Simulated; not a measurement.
# Si3F: a trial structure relaxed, part 2 of 2

The task: take a trial cell of Si3F to zero force and stress.

DFT PBE, scalar-relativistic, plane waves, PAW.

**4. Relaxation on the finer mesh**

input.yaml

```yaml
crystal:
  lattice:
    - [3.80830815, 0.0, 0.0]
    - [0.0, 3.80830815, 0.0]
    - [0.0, 0.0, 3.80830815]
  atoms:
    - { symbol: Si, position: [0.5, 0.0, 0.0] }
    - { symbol: Si, position: [0.0, 0.5, 0.0] }
    - { symbol: Si, position: [0.0, 0.0, 0.5] }
    - { symbol: F, position: [0.5, 0.5, 0.5] }
basis:
  ecutwfc: 420
kpoints:
  mp_grid: { grid: [12, 12, 12] }
hamiltonian:
  xc: pbe
scf:
  occupations: { method: gaussian, width: 0.1 }
output:
  forces: true
  stress: true
  eigenvalues: true
relax:
  adjacent_minimum: "off"
  f_tol: 0.01
  max_steps: 80
  cell: { stress_tol: 0.05 }
```

Command:

```bash
> dft run input.yaml --threads 1 --pin off --max-ram 2560MiB --backend cpu --events-out ev --progress --plain --runs-dir out
```

What it wrote:

```text
Warning: RAYON_NUM_THREADS=1 ignored (pool sized by the plan → 1); use --threads N
Engine: dft, aarch64-unknown-linux-gnu
Pseudopotentials: kind: paw
Pseudopotential: Si, paw, valence charge 4, recommended cutoff 420 eV (normal), Si.paw
Pseudopotential: F, paw, valence charge 7, recommended cutoff 420 eV (normal), F.paw
Functional definition: PBE
  parameter kappa = 0.804
  parameter beta = 0.06672455060314922
  exchange = pbe_x(kappa = kappa, mu = beta*pi^2/3)
  correlation = pbe_c(beta = beta)
Crystal: 4 atoms, lattice volume = 55.233 Å³
Basis set: ecut = 420 eV, 1045 PW (Γ), exchange–correlation on 54×54×54 points (8 copies of the dense FFT grid, shifted against one another)
Bands: 14, of which v1, the nominal top of the filled ones, is band 10 counted from 1 (9 counted from 0)
Symmetry: 48 space group operations
Space group: Pm-3m (ITA 221), of the structure as read, at distance tolerance 3.8e-5 Å
k-points: 84 of 1728
Non-local potential: Si, projectors of the file, l = 0: 2, l = 1: 2, l = 2: 2
Non-local potential: F, projectors of the file, l = 0: 2, l = 1: 2, l = 2: 1
PAW form: soft (Blöchl's): semilocal exchange-correlation on the pseudo side does not see the compensation charge
PAW one-centre angular grid: Si, 110 points (default); XC on 64 Gauss nodes
PAW one-centre angular grid: F, 110 points (default); XC on 64 Gauss nodes
Initial density: superposition of atomic densities (neutral atoms: chi_scale 0, normalization atom), corrected by the library's trained network
Initial wavefunctions: pseudopotential atomic-orbital guess
Functional: x = pbe(κ = 0.804, μ = 0.2195149727645171), c = pbe(β = 0.06672455060314922)
SCF iter   1: F=—  HF=-2712.490195 eV  |F-HF|=—  |Δ(HF+E_count)|=         —  Δρ=3.44e-3  dr2=7.40e-3  ethr=1.77e-3  ⟨swp⟩=5.4  Hψ=7160  notcnv=0
preconditioner: auto → none  [metal: Δε(μ)=0.010 eV  Ē_g=7.901 eV  σ=0.100 eV  W_gap=0.06  n_scr=6 (ndim 8)  ℏωp=20.6 eV  f_vac=0.000  D(μ)=2.04/eV (n_scr^D=18)  sad-step TF]
SCF iter   2: F=—  HF=-2712.490314 eV  |F-HF|=—  |Δ(HF+E_count)|=   1.19e-4  Δρ=1.87e-3  dr2=2.47e-3  ethr=3.89e-5  ⟨swp⟩=1.1  Hψ=1857  notcnv=0
SCF iter   3: F=—  HF=-2712.490230 eV  |F-HF|=—  |Δ(HF+E_count)|=   8.32e-5  Δρ=4.38e-4  dr2=1.05e-4  ethr=1.30e-5  ⟨swp⟩=2.1  Hψ=1726  notcnv=0
SCF iter   4: F=—  HF=-2712.490213 eV  |F-HF|=—  |Δ(HF+E_count)|=   1.76e-5  Δρ=5.17e-5  dr2=2.36e-6  ethr=5.50e-7  ⟨swp⟩=2.5  Hψ=1802  notcnv=0
SCF iter   5: F=—  HF=-2712.490296 eV  |F-HF|=—  |Δ(HF+E_count)|=   8.30e-5  Δρ=2.24e-5  dr2=3.69e-7  ethr=1.24e-8  ⟨swp⟩=2.0  Hψ=1849  notcnv=0
SCF iter   6: F=-2712.490296 eV  HF=-2712.490296 eV  |F-HF|=3.24e-8  |Δ(HF+E_count)|=   3.50e-8  Δρ=7.23e-6  dr2=3.92e-8  ethr=5.26e-10  ⟨swp⟩=5.3  Hψ=4881  notcnv=0
SCF 1 converged in 6 iterations: F = -2712.490296 eV  dr2 = 3.92e-8
relax step   1: F+E_penalty+E_count = -2712.49029578 eV  Δ(F+E_penalty+E_count) = +0.000e0 eV  max|allowed force component| = 6.804e-29 eV/Å  Δτ_max = 0.0000 Å  P = +1.642 GPa  Ω = 55.233 Å³  (6 SCF iters, dr2 threshold 1.00e-7 eV, accepted)
Crystal: 4 atoms, lattice volume = 56.147 Å³
Initial density: handed on by an earlier stage of this run
Initial wavefunctions: those handed on with the density
iter 1 solved again at ethr=3.04e-5 eV; its pass at ethr=3.10e-3 eV (dr2=5.77e-3 eV) is discarded
SCF iter   1: F=—  HF=-2712.495486 eV  |F-HF|=—  |Δ(HF+E_count)|=         —  Δρ=2.57e-3  dr2=6.32e-3  ethr=3.04e-5  ⟨swp⟩=1.0  Hψ=7062  notcnv=0
preconditioner: auto → none  [metal: Δε(μ)=0.013 eV  Ē_g=7.808 eV  σ=0.100 eV  W_gap=0.07  n_scr=6 (ndim 8)  ℏωp=20.4 eV  f_vac=0.000  D(μ)=2.13/eV (n_scr^D=18)]
SCF iter   2: F=—  HF=-2712.494042 eV  |F-HF|=—  |Δ(HF+E_count)|=   1.44e-3  Δρ=6.14e-4  dr2=3.79e-4  ethr=3.04e-5  ⟨swp⟩=2.5  Hψ=1668  notcnv=0
SCF iter   3: F=—  HF=-2712.494006 eV  |F-HF|=—  |Δ(HF+E_count)|=   3.56e-5  Δρ=1.68e-4  dr2=1.54e-5  ethr=1.99e-6  ⟨swp⟩=2.1  Hψ=1699  notcnv=0
iter 4 did not close the SCF: its close was put off for the readings that it lacked (scf_convergence_deferred on its scf_iter line)
SCF iter   4: F=-2712.494002 eV  HF=-2712.494003 eV  |F-HF|=1.60e-7  |Δ(HF+E_count)|=   3.51e-6  Δρ=2.69e-5  dr2=2.83e-7  ethr=8.08e-8  ⟨swp⟩=2.2  Hψ=1882  notcnv=0
iter 5 did not close the SCF: its close was put off for the readings that it lacked (scf_convergence_deferred on its scf_iter line)
SCF iter   5: F=-2712.494003 eV  HF=-2712.494003 eV  |F-HF|=3.84e-10  |Δ(HF+E_count)|=   4.83e-8  Δρ=6.43e-6  dr2=1.30e-8  ethr=1.49e-9  ⟨swp⟩=2.6  Hψ=2045  notcnv=0
SCF iter   6: F=-2712.494003 eV  HF=-2712.494003 eV  |F-HF|=4.23e-11  |Δ(HF+E_count)|=   3.57e-9  Δρ=5.77e-7  dr2=8.84e-11  ethr=6.82e-11  ⟨swp⟩=1.1  Hψ=3449  notcnv=0
SCF 2 converged in 6 iterations: F = -2712.494003 eV  dr2 = 8.84e-11
relax step   2: F+E_penalty+E_count = -2712.49400258 eV  Δ(F+E_penalty+E_count) = -3.707e-3 eV  max|allowed force component| = 8.686e-30 eV/Å  Δτ_max = 0.0000 Å  P = +0.150 GPa  Ω = 56.147 Å³  energy of the carried Pulay correction = -1.335e-3 eV  (6 SCF iters, dr2 threshold 4.00e-7 eV, accepted)
Crystal: 4 atoms, lattice volume = 56.241 Å³
iter 1 solved again at ethr=3.14e-7 eV; its pass at ethr=3.10e-3 eV (dr2=5.96e-5 eV) is discarded
SCF iter   1: F=—  HF=-2712.493857 eV  |F-HF|=—  |Δ(HF+E_count)|=         —  Δρ=2.59e-4  dr2=6.36e-5  ethr=3.14e-7  ⟨swp⟩=1.0  Hψ=6793  notcnv=0
preconditioner: auto → none  [metal: Δε(μ)=0.013 eV  Ē_g=7.775 eV  σ=0.100 eV  W_gap=0.07  n_scr=6 (ndim 8)  ℏωp=20.4 eV  f_vac=0.000  D(μ)=2.20/eV (n_scr^D=18)]
SCF iter   2: F=—  HF=-2712.493915 eV  |F-HF|=—  |Δ(HF+E_count)|=   5.81e-5  Δρ=6.33e-5  dr2=4.05e-6  ethr=3.14e-7  ⟨swp⟩=2.4  Hψ=1651  notcnv=0
SCF iter   3: F=—  HF=-2712.493913 eV  |F-HF|=—  |Δ(HF+E_count)|=   2.44e-6  Δρ=1.68e-5  dr2=1.57e-7  ethr=2.13e-8  ⟨swp⟩=2.0  Hψ=1635  notcnv=0
iter 4 did not close the SCF: its close was put off for the readings that it lacked (scf_convergence_deferred on its scf_iter line)
SCF iter   4: F=-2712.493913 eV  HF=-2712.493913 eV  |F-HF|=1.12e-9  |Δ(HF+E_count)|=   3.55e-8  Δρ=2.33e-6  dr2=2.05e-9  ethr=8.26e-10  ⟨swp⟩=2.2  Hψ=1850  notcnv=0
iter 5 did not close the SCF: its close was put off for the readings that it lacked (scf_convergence_deferred on its scf_iter line)
SCF iter   5: F=-2712.493913 eV  HF=-2712.493913 eV  |F-HF|=4.55e-13  |Δ(HF+E_count)|=  2.49e-10  Δρ=5.69e-7  dr2=1.05e-10  ethr=1.08e-11  ⟨swp⟩=2.6  Hψ=2026  notcnv=0
SCF iter   6: F=-2712.493913 eV  HF=-2712.493913 eV  |F-HF|=9.09e-13  |Δ(HF+E_count)|=  2.96e-11  Δρ=5.38e-8  dr2=5.62e-13  ethr=1.00e-12  ⟨swp⟩=1.0  Hψ=2788  notcnv=0
SCF 3 converged in 6 iterations: F = -2712.493913 eV  dr2 = 5.62e-13
relax step   3: F+E_penalty+E_count = -2712.49391271 eV  Δ(F+E_penalty+E_count) = +8.987e-5 eV  max|allowed force component| = 2.511e-29 eV/Å  Δτ_max = 0.0000 Å  P = +0.006 GPa  Ω = 56.241 Å³  energy of the carried Pulay correction = -1.470e-3 eV  (6 SCF iters, dr2 threshold 5.61e-8 eV, accepted)
Initial wavefunctions: pseudopotential atomic-orbital guess (no wavefunctions were taken with the density)
iter 1 solved again at ethr=1.90e-7 eV; its pass at ethr=3.10e-3 eV (dr2=3.61e-5 eV) is discarded
SCF iter   1: F=—  HF=-2712.495526 eV  |F-HF|=—  |Δ(HF+E_count)|=         —  Δρ=1.32e-4  dr2=1.45e-6  ethr=1.90e-7  ⟨swp⟩=2.9  Hψ=10198  notcnv=0
preconditioner: auto → none  [metal: Δε(μ)=0.013 eV  Ē_g=7.773 eV  σ=0.100 eV  W_gap=0.07  n_scr=6 (ndim 8)  ℏωp=20.4 eV  f_vac=0.000  D(μ)=2.20/eV (n_scr^D=18)]
SCF iter   2: F=—  HF=-2712.495597 eV  |F-HF|=—  |Δ(HF+E_count)|=   7.11e-5  Δρ=5.28e-5  dr2=1.79e-7  ethr=7.64e-9  ⟨swp⟩=2.0  Hψ=1906  notcnv=0
SCF iter   3: F=—  HF=-2712.495597 eV  |F-HF|=—  |Δ(HF+E_count)|=   7.31e-7  Δρ=1.11e-5  dr2=7.39e-9  ethr=9.41e-10  ⟨swp⟩=2.2  Hψ=1773  notcnv=0
SCF iter   4: F=—  HF=-2712.495597 eV  |F-HF|=—  |Δ(HF+E_count)|=   3.98e-8  Δρ=6.31e-7  dr2=1.04e-10  ethr=3.89e-11  ⟨swp⟩=2.0  Hψ=1912  notcnv=0
iter 5 did not close the SCF: its close was put off for the readings that it lacked (scf_convergence_deferred on its scf_iter line)
SCF iter   5: F=-2712.495597 eV  HF=-2712.495597 eV  |F-HF|=2.73e-12  |Δ(HF+E_count)|=  1.07e-10  Δρ=4.80e-8  dr2=2.58e-12  ethr=1.00e-12  ⟨swp⟩=2.0  Hψ=1977  notcnv=0
SCF iter   6: F=-2712.495597 eV  HF=-2712.495597 eV  |F-HF|=4.55e-13  |Δ(HF+E_count)|=  2.27e-12  Δρ=8.90e-9  dr2=2.53e-14  ethr=1.00e-12  ⟨swp⟩=2.3  Hψ=3511  notcnv=0
SCF 4 converged in 6 iterations: F = -2712.495597 eV  dr2 = 2.53e-14
relax step   4: F+E_penalty+E_count = -2712.49559739 eV  Δ(F+E_penalty+E_count) = -1.685e-3 eV  max|allowed force component| = 9.302e-30 eV/Å  Δτ_max = 0.0000 Å  P = +0.067 GPa  Ω = 56.241 Å³  stress off target by 6.75e-2 GPa  SCF on the basis re-selected at this cell (its energy is not comparable with the rows above)  (6 SCF iters)
basis re-selected at this cell: Δ(F+E_penalty+E_count) = -1.685e-3 eV, ΔP = +0.062 GPa vs the last step (what re-selecting the basis moved, of the pressure what is left beyond the Pulay correction that the steps carried, after the strain that the cell walked since its last selection, with what the two solves' SCF thresholds leave and, on support functions, any second-order correction that the steps lacked; it is no measure of the basis error at this ecutwfc). This SCF's stress stands 6.75e-2 GPa from its target on what of the cell is left free (relax.cell.stress_tol is 5.00e-2 GPa) and its largest allowed force component is 9.30e-30 eV/Å (relax.f_tol is 1.00e-2 eV/Å): not within both, so this SCF does not close the relaxation
Crystal: 4 atoms, lattice volume = 56.285 Å³
Basis set: ecut = 420 eV, 1141 PW (Γ), exchange–correlation on 54×54×54 points (8 copies of the dense FFT grid, shifted against one another)
iter 1 solved again at ethr=6.79e-8 eV; its pass at ethr=3.10e-3 eV (dr2=1.29e-5 eV) is discarded
SCF iter   1: F=—  HF=-2712.495476 eV  |F-HF|=—  |Δ(HF+E_count)|=         —  Δρ=1.22e-4  dr2=1.40e-5  ethr=6.79e-8  ⟨swp⟩=1.0  Hψ=6812  notcnv=0
preconditioner: auto → none  [metal: Δε(μ)=0.013 eV  Ē_g=7.769 eV  σ=0.100 eV  W_gap=0.07  n_scr=6 (ndim 8)  ℏωp=20.4 eV  f_vac=0.000  D(μ)=2.21/eV (n_scr^D=18)]
SCF iter   2: F=—  HF=-2712.495544 eV  |F-HF|=—  |Δ(HF+E_count)|=   6.84e-5  Δρ=2.97e-5  dr2=8.90e-7  ethr=6.79e-8  ⟨swp⟩=2.5  Hψ=1686  notcnv=0
SCF iter   3: F=—  HF=-2712.495543 eV  |F-HF|=—  |Δ(HF+E_count)|=   1.17e-6  Δρ=7.96e-6  dr2=3.54e-8  ethr=4.68e-9  ⟨swp⟩=2.0  Hψ=1597  notcnv=0
iter 4 did not close the SCF: its close was put off for the readings that it lacked (scf_convergence_deferred on its scf_iter line)
SCF iter   4: F=-2712.495543 eV  HF=-2712.495543 eV  |F-HF|=1.55e-10  |Δ(HF+E_count)|=   8.30e-9  Δρ=9.68e-7  dr2=3.39e-10  ethr=1.86e-10  ⟨swp⟩=2.2  Hψ=1830  notcnv=0
iter 5 did not close the SCF: its close was put off for the readings that it lacked (scf_convergence_deferred on its scf_iter line)
SCF iter   5: F=-2712.495543 eV  HF=-2712.495543 eV  |F-HF|=0.00e0  |Δ(HF+E_count)|=  1.05e-11  Δρ=2.26e-7  dr2=1.64e-11  ethr=1.79e-12  ⟨swp⟩=2.6  Hψ=2024  notcnv=0
SCF iter   6: F=-2712.495543 eV  HF=-2712.495543 eV  |F-HF|=0.00e0  |Δ(HF+E_count)|=  4.09e-12  Δρ=2.07e-8  dr2=8.47e-14  ethr=1.00e-12  ⟨swp⟩=1.0  Hψ=2689  notcnv=0
SCF 5 converged in 6 iterations: F = -2712.495543 eV  dr2 = 8.47e-14
relax step   5: F+E_penalty+E_count = -2712.49554331 eV  Δ(F+E_penalty+E_count) = +5.409e-5 eV  max|allowed force component| = 2.518e-29 eV/Å  Δτ_max = 0.0000 Å  P = +0.002 GPa  Ω = 56.285 Å³  energy of the carried Pulay correction = -6.363e-5 eV  (6 SCF iters, dr2 threshold 1.14e-8 eV, accepted)
iter 1 solved again at ethr=1.54e-7 eV; its pass at ethr=3.10e-3 eV (dr2=2.93e-5 eV) is discarded
SCF iter   1: F=—  HF=-2712.495506 eV  |F-HF|=—  |Δ(HF+E_count)|=         —  Δρ=8.73e-6  dr2=3.41e-9  ethr=1.54e-7  ⟨swp⟩=3.0  Hψ=10304  notcnv=0
eigensolver tolerance schedule: the retry pair's looser diagonalisation over-reported the residual by 8592.01 of it (diagonalisation noise at 0.75 of the residual, at the tolerance the schedule requests for it); recorded, not acted on — ethr = c·dr2/N_el stays at c = 1.0e-1
preconditioner: auto → none  [metal: Δε(μ)=0.013 eV  Ē_g=7.768 eV  σ=0.100 eV  W_gap=0.07  n_scr=6 (ndim 8)  ℏωp=20.4 eV  f_vac=0.000  D(μ)=2.21/eV (n_scr^D=18)]
SCF iter   2: F=—  HF=-2712.495575 eV  |F-HF|=—  |Δ(HF+E_count)|=   6.92e-5  Δρ=4.14e-6  dr2=1.11e-9  ethr=1.80e-11  ⟨swp⟩=3.3  Hψ=2755  notcnv=0
SCF iter   3: F=—  HF=-2712.495575 eV  |F-HF|=—  |Δ(HF+E_count)|=   2.06e-8  Δρ=2.69e-6  dr2=2.64e-10  ethr=5.85e-12  ⟨swp⟩=1.4  Hψ=1405  notcnv=0
iter 4 did not close the SCF: its close was put off for the readings that it lacked (scf_convergence_deferred on its scf_iter line)
SCF iter   4: F=-2712.495575 eV  HF=-2712.495575 eV  |F-HF|=8.37e-11  |Δ(HF+E_count)|=   1.60e-8  Δρ=2.22e-7  dr2=5.68e-12  ethr=1.39e-12  ⟨swp⟩=2.1  Hψ=1861  notcnv=0
iter 5 did not close the SCF: its close was put off for the readings that it lacked (scf_convergence_deferred on its scf_iter line)
SCF iter   5: F=-2712.495575 eV  HF=-2712.495575 eV  |F-HF|=9.09e-13  |Δ(HF+E_count)|=  8.55e-11  Δρ=6.45e-8  dr2=1.57e-12  ethr=1.00e-12  ⟨swp⟩=1.0  Hψ=1176  notcnv=0
iter 6 did not close the SCF: its close was put off for the readings that it lacked (scf_convergence_deferred on its scf_iter line)
SCF iter   6: F=-2712.495575 eV  HF=-2712.495575 eV  |F-HF|=9.09e-13  |Δ(HF+E_count)|=  4.55e-13  Δρ=2.36e-8  dr2=2.00e-13  ethr=1.00e-12  ⟨swp⟩=1.0  Hψ=1176  notcnv=0
iter 7 did not close the SCF: its close was put off for the readings that it lacked (scf_convergence_deferred on its scf_iter line)
SCF iter   7: F=-2712.495575 eV  HF=-2712.495575 eV  |F-HF|=0.00e0  |Δ(HF+E_count)|=  4.55e-13  Δρ=1.99e-9  dr2=1.52e-15  ethr=1.00e-12  ⟨swp⟩=1.0  Hψ=1176  notcnv=0
SCF iter   8: F=-2712.495575 eV  HF=-2712.495575 eV  |F-HF|=0.00e0  |Δ(HF+E_count)|=  4.55e-13  Δρ=3.10e-9  dr2=3.32e-15  ethr=1.00e-12  ⟨swp⟩=1.0  Hψ=2688  notcnv=0
SCF 6 converged in 8 iterations: F = -2712.495575 eV  dr2 = 3.32e-15
relax step   6: F+E_penalty+E_count = -2712.49557488 eV  Δ(F+E_penalty+E_count) = -3.157e-5 eV  max|allowed force component| = 3.760e-29 eV/Å  Δτ_max = 0.0000 Å  P = +0.003 GPa  Ω = 56.285 Å³  stress off target by 3.11e-3 GPa  SCF on the basis re-selected at this cell (its energy is not comparable with the rows above)  (8 SCF iters)
basis re-selected at this cell: Δ(F+E_penalty+E_count) = -3.157e-5 eV, ΔP = +0.001 GPa vs the last step (what re-selecting the basis moved, of the pressure what is left beyond the Pulay correction that the steps carried, after the strain that the cell walked since its last selection, with what the two solves' SCF thresholds leave and, on support functions, any second-order correction that the steps lacked; it is no measure of the basis error at this ecutwfc). This SCF's stress stands 3.11e-3 GPa from its target on what of the cell is left free (relax.cell.stress_tol is 5.00e-2 GPa) and its largest allowed force component is 3.76e-29 eV/Å (relax.f_tol is 1.00e-2 eV/Å): within both
SCF converged after 8 iterations
Free energy (F): -2712.495575 eV
Harris-Foulkes:  -2712.495575 eV  (|F-HF|=0.00e0)
Internal energy: -2712.484510 eV  (E = F + TS)
E sigma→0 (E₀):  -2712.490042 eV
Entropy (-TS):   -0.011065 eV (-2.766 meV/atom)
Fermi energy:    8.592104 eV
--- Per-component energies (eV) ---
  E_band       = 33.814889
  E_kinetic    = 323.613849
  E_local      = -671.018923  (includes V_loc(G=0)·N_el)
  E_nonlocal   = 149.867730
  E_hartree    = 271.991336
  E_xc         = -244.811727
  E_vxc        = -241.734937  (∫ρ·V_xc dr)
  E_paw        = -1736.158912  (= ΣΔE_a)
  E_vpaw       = -70.897576  (= ΣTr[D̂ρ^β])
  E_aug_tail   = 0.002072  (compensation charges beyond the density's cutoff)
  E_ewald      = -805.969936
  E_smearing   = -0.011065  (= −TS)
  E_closure    = -0.000000  (closes the sum)
  Σ components = -2712.495575   (vs F -2712.495575, Δ=0.00e0)
--- Forces (eV/Å), atoms counted from 1 ---
  atom   1  Si    -0.00000000    -0.00000000     0.00000000
  atom   2  Si     0.00000000    -0.00000000     0.00000000
  atom   3  Si    -0.00000000     0.00000000    -0.00000000
  atom   4  F      0.00000000    -0.00000000     0.00000000
  max |Σ_I F_I| component: 5.15e-29 eV/Å
--- Stress (GPa, compression-positive) ---
        0.003106       0.000000      -0.000000
        0.000000       0.003106       0.000000
       -0.000000       0.000000       0.003106
  P = ⅓ Tr σ = 0.0031 GPa (0.031 kbar)
--- Band table (eV; the first three rows and the last of 84) ---
  k-point 0: bands = ["-14.1754", "-3.5810", "3.0221", "3.0221", "3.0221", "5.2513", "5.2513", "6.9620", "6.9620", "6.9620", "11.2750", "12.8767", "12.8767", "12.8767"]
  k-point 1: bands = ["-14.1715", "-3.5437", "2.6879", "3.0609", "3.0609", "5.3086", "5.3624", "6.9429", "6.9429", "7.1055", "11.5525", "12.4821", "12.4821", "12.5126"]
  k-point 2: bands = ["-14.1611", "-3.4352", "1.9956", "3.1719", "3.1719", "5.3433", "5.4775", "6.8808", "6.8808", "7.6466", "11.6980", "11.7454", "11.7454", "12.3095"]
  k-point 83: bands = ["-14.0401", "1.7548", "1.7548", "1.7548", "1.7768", "2.0675", "2.0675", "2.0675", "8.0527", "8.0527", "8.0527", "13.9572", "17.6230", "17.6230"]
--- Relaxed structure (4 steps of the walk, 4 accepted, 2 SCFs on fresh bases) ---
  F+E_penalty+E_count = -2712.49557488 eV   max|allowed force component| = 3.760e-29 eV/Å   (the final SCF, on the basis selected at the relaxed cell)
  cell:  # Å, volume = 56.2849 Å³
    - [3.8323382858463524, 5.175936725540696e-34, 1.966053484895303e-34]
    - [4.012354050806741e-36, 3.8323382858463524, 0.0]
    - [-6.018531076210112e-35, 0.0, 3.8323382858463524]
  atoms:
    - { symbol: Si, position: [0.49999999999999994, 8.428633173101939e-36, -6.742906538475207e-35] }
    - { symbol: Si, position: [3.3714532692409924e-35, 0.49999999999999994, -6.742906538475206e-35] }
    - { symbol: Si, position: [-1.0114359807709277e-34, -2.528589951927612e-35, 0.49999999999999994] }
    - { symbol: F, position: [0.49999999999999994, 0.49999999999999994, 0.49999999999999994] }
```

Run time: 25 s. Hardware: 1 thread of Arm Neoverse V1, shared host; peak memory 0.35 GiB.

The steps of the relaxation:

```
step  E - E(step 1) (eV/cell)  largest force component (eV/Å)  pressure (GPa)  volume (Å³)
   1                   0.0000                          0.0000            1.64        55.23
   2                  -0.0037                          0.0000            0.15        56.15
   3                  -0.0036                          0.0000            0.01        56.24
   4                  -0.0053                          0.0000            0.07        56.24
   5                  -0.0052                          0.0000            0.00        56.28
   6                  -0.0053                          0.0000            0.00        56.28
```

Step 1 is the start. Steps 4, 6 each repeat the geometry before them on a plane-wave basis chosen anew, so the energy can jump there without any move.

|  | before | after | change |
| --- | --- | --- | --- |
| a (Å) | 3.808 | 3.832 | +0.6 % |
| b (Å) | 3.808 | 3.832 | +0.6 % |
| c (Å) | 3.808 | 3.832 | +0.6 % |
| volume (Å³/atom) | 13.81 | 14.07 | +1.9 % |
| shortest distance (Å) | 2.693 | 2.710 | +0.6 % |
| space group (0.01 Å) | Pm-3m | Pm-3m | same |

The run keeps the 48 symmetry operations of the start, so it could not have lowered the symmetry.

**5. Changing settings: eigensolver.kind davidson**

input.yaml

```yaml
crystal:
  lattice:
    - [3.8323382858, 0.0, 0.0]
    - [0.0, 3.8323382858, 0.0]
    - [0.0, 0.0, 3.8323382858]
  atoms:
    - { symbol: Si, position: [0.5, 0.0, 0.0] }
    - { symbol: Si, position: [0.0, 0.5, 0.0] }
    - { symbol: Si, position: [0.0, 0.0, 0.5] }
    - { symbol: F, position: [0.5, 0.5, 0.5] }
basis:
  ecutwfc: 420
kpoints:
  mp_grid: { grid: [12, 12, 12] }
hamiltonian:
  xc: pbe
scf:
  occupations: { method: gaussian, width: 0.1 }
  eigensolver: { kind: davidson }
output:
  forces: true
  eigenvalues: true
  stress: true
```

Command:

```bash
> dft run input.yaml --threads 1 --pin off --max-ram 2560MiB --backend cpu --events-out ev --progress --plain --runs-dir out
```

What it wrote (excerpt; [...] marks lines left out):

```text
Warning: RAYON_NUM_THREADS=1 ignored (pool sized by the plan → 1); use --threads N
[...]
Pseudopotentials: kind: paw
Pseudopotential: Si, paw, valence charge 4, recommended cutoff 420 eV (normal), Si.paw
Pseudopotential: F, paw, valence charge 7, recommended cutoff 420 eV (normal), F.paw
Functional definition: PBE
[...]
Crystal: 4 atoms, lattice volume = 56.285 Å³
[...]
  atom   3  Si     0.00000000     0.00000000    -0.00000000
  atom   4  F      0.00000000    -0.00000000    -0.00000000
[...]
--- Stress (GPa, compression-positive) ---
        0.002927      -0.000000       0.000000
        0.000000       0.002927      -0.000000
        0.000000       0.000000       0.002927
  P = ⅓ Tr σ = 0.0029 GPa (0.029 kbar)
--- Band table (eV; the first three rows and the last of 84) ---
  k-point 0: bands = ["-14.1751", "-3.5810", "3.0222", "3.0222", "3.0222", "5.2513", "5.2513", "6.9620", "6.9620", "6.9620", "11.2750", "12.8766", "12.8766", "12.8766"]
[...]
```

Wall time 4.9 s (1 thread of Arm Neoverse V1, shared host); peak memory 0.3 GiB.

```tsv
run	ending	energy change	pressure (GPa)	gap (eV)	force (eV/Å)	cycles	time
step 4	converged	0	0.0	0.00	0.00	-	25 s
variant	converged	0.0 meV/atom	0.0	0.00	0.00	6	4.9 s
```

With the changed solver the energy agrees within 0.5 meV/atom.

**6. What came out**

This closing draws on all 2 parts. Changes of volume or cell count from the first structure of part 1.

| quantity | value |
| --- | --- |
| symmetry at the end (tolerance 0.05 Å) | space group Pm-3m (No. 221) |
| conventional cell | a = 3.832 Å, b = 3.832 Å, c = 3.832 Å, α = 90.00°, β = 90.00°, γ = 90.00° |
| volume | 14.07 Å³/atom |
| energy over the elements (uncorrected; H, N, O, F and Cl as molecules) | +0.13 eV/atom |
| gap on the mesh | none (metal) |

**Reading.** The space group Pm-3m (No. 221) is kept, and the volume per atom grows by 1.9 % from the first guess. With a positive formation energy it can't be a ground state. No finished test with a distortion of lower symmetry is shown, so the end may be a saddle point. A spin-polarised run here lost its starting moments, which speaks against magnetism, though one start doesn't rule it out. Other magnetic orders were not searched.
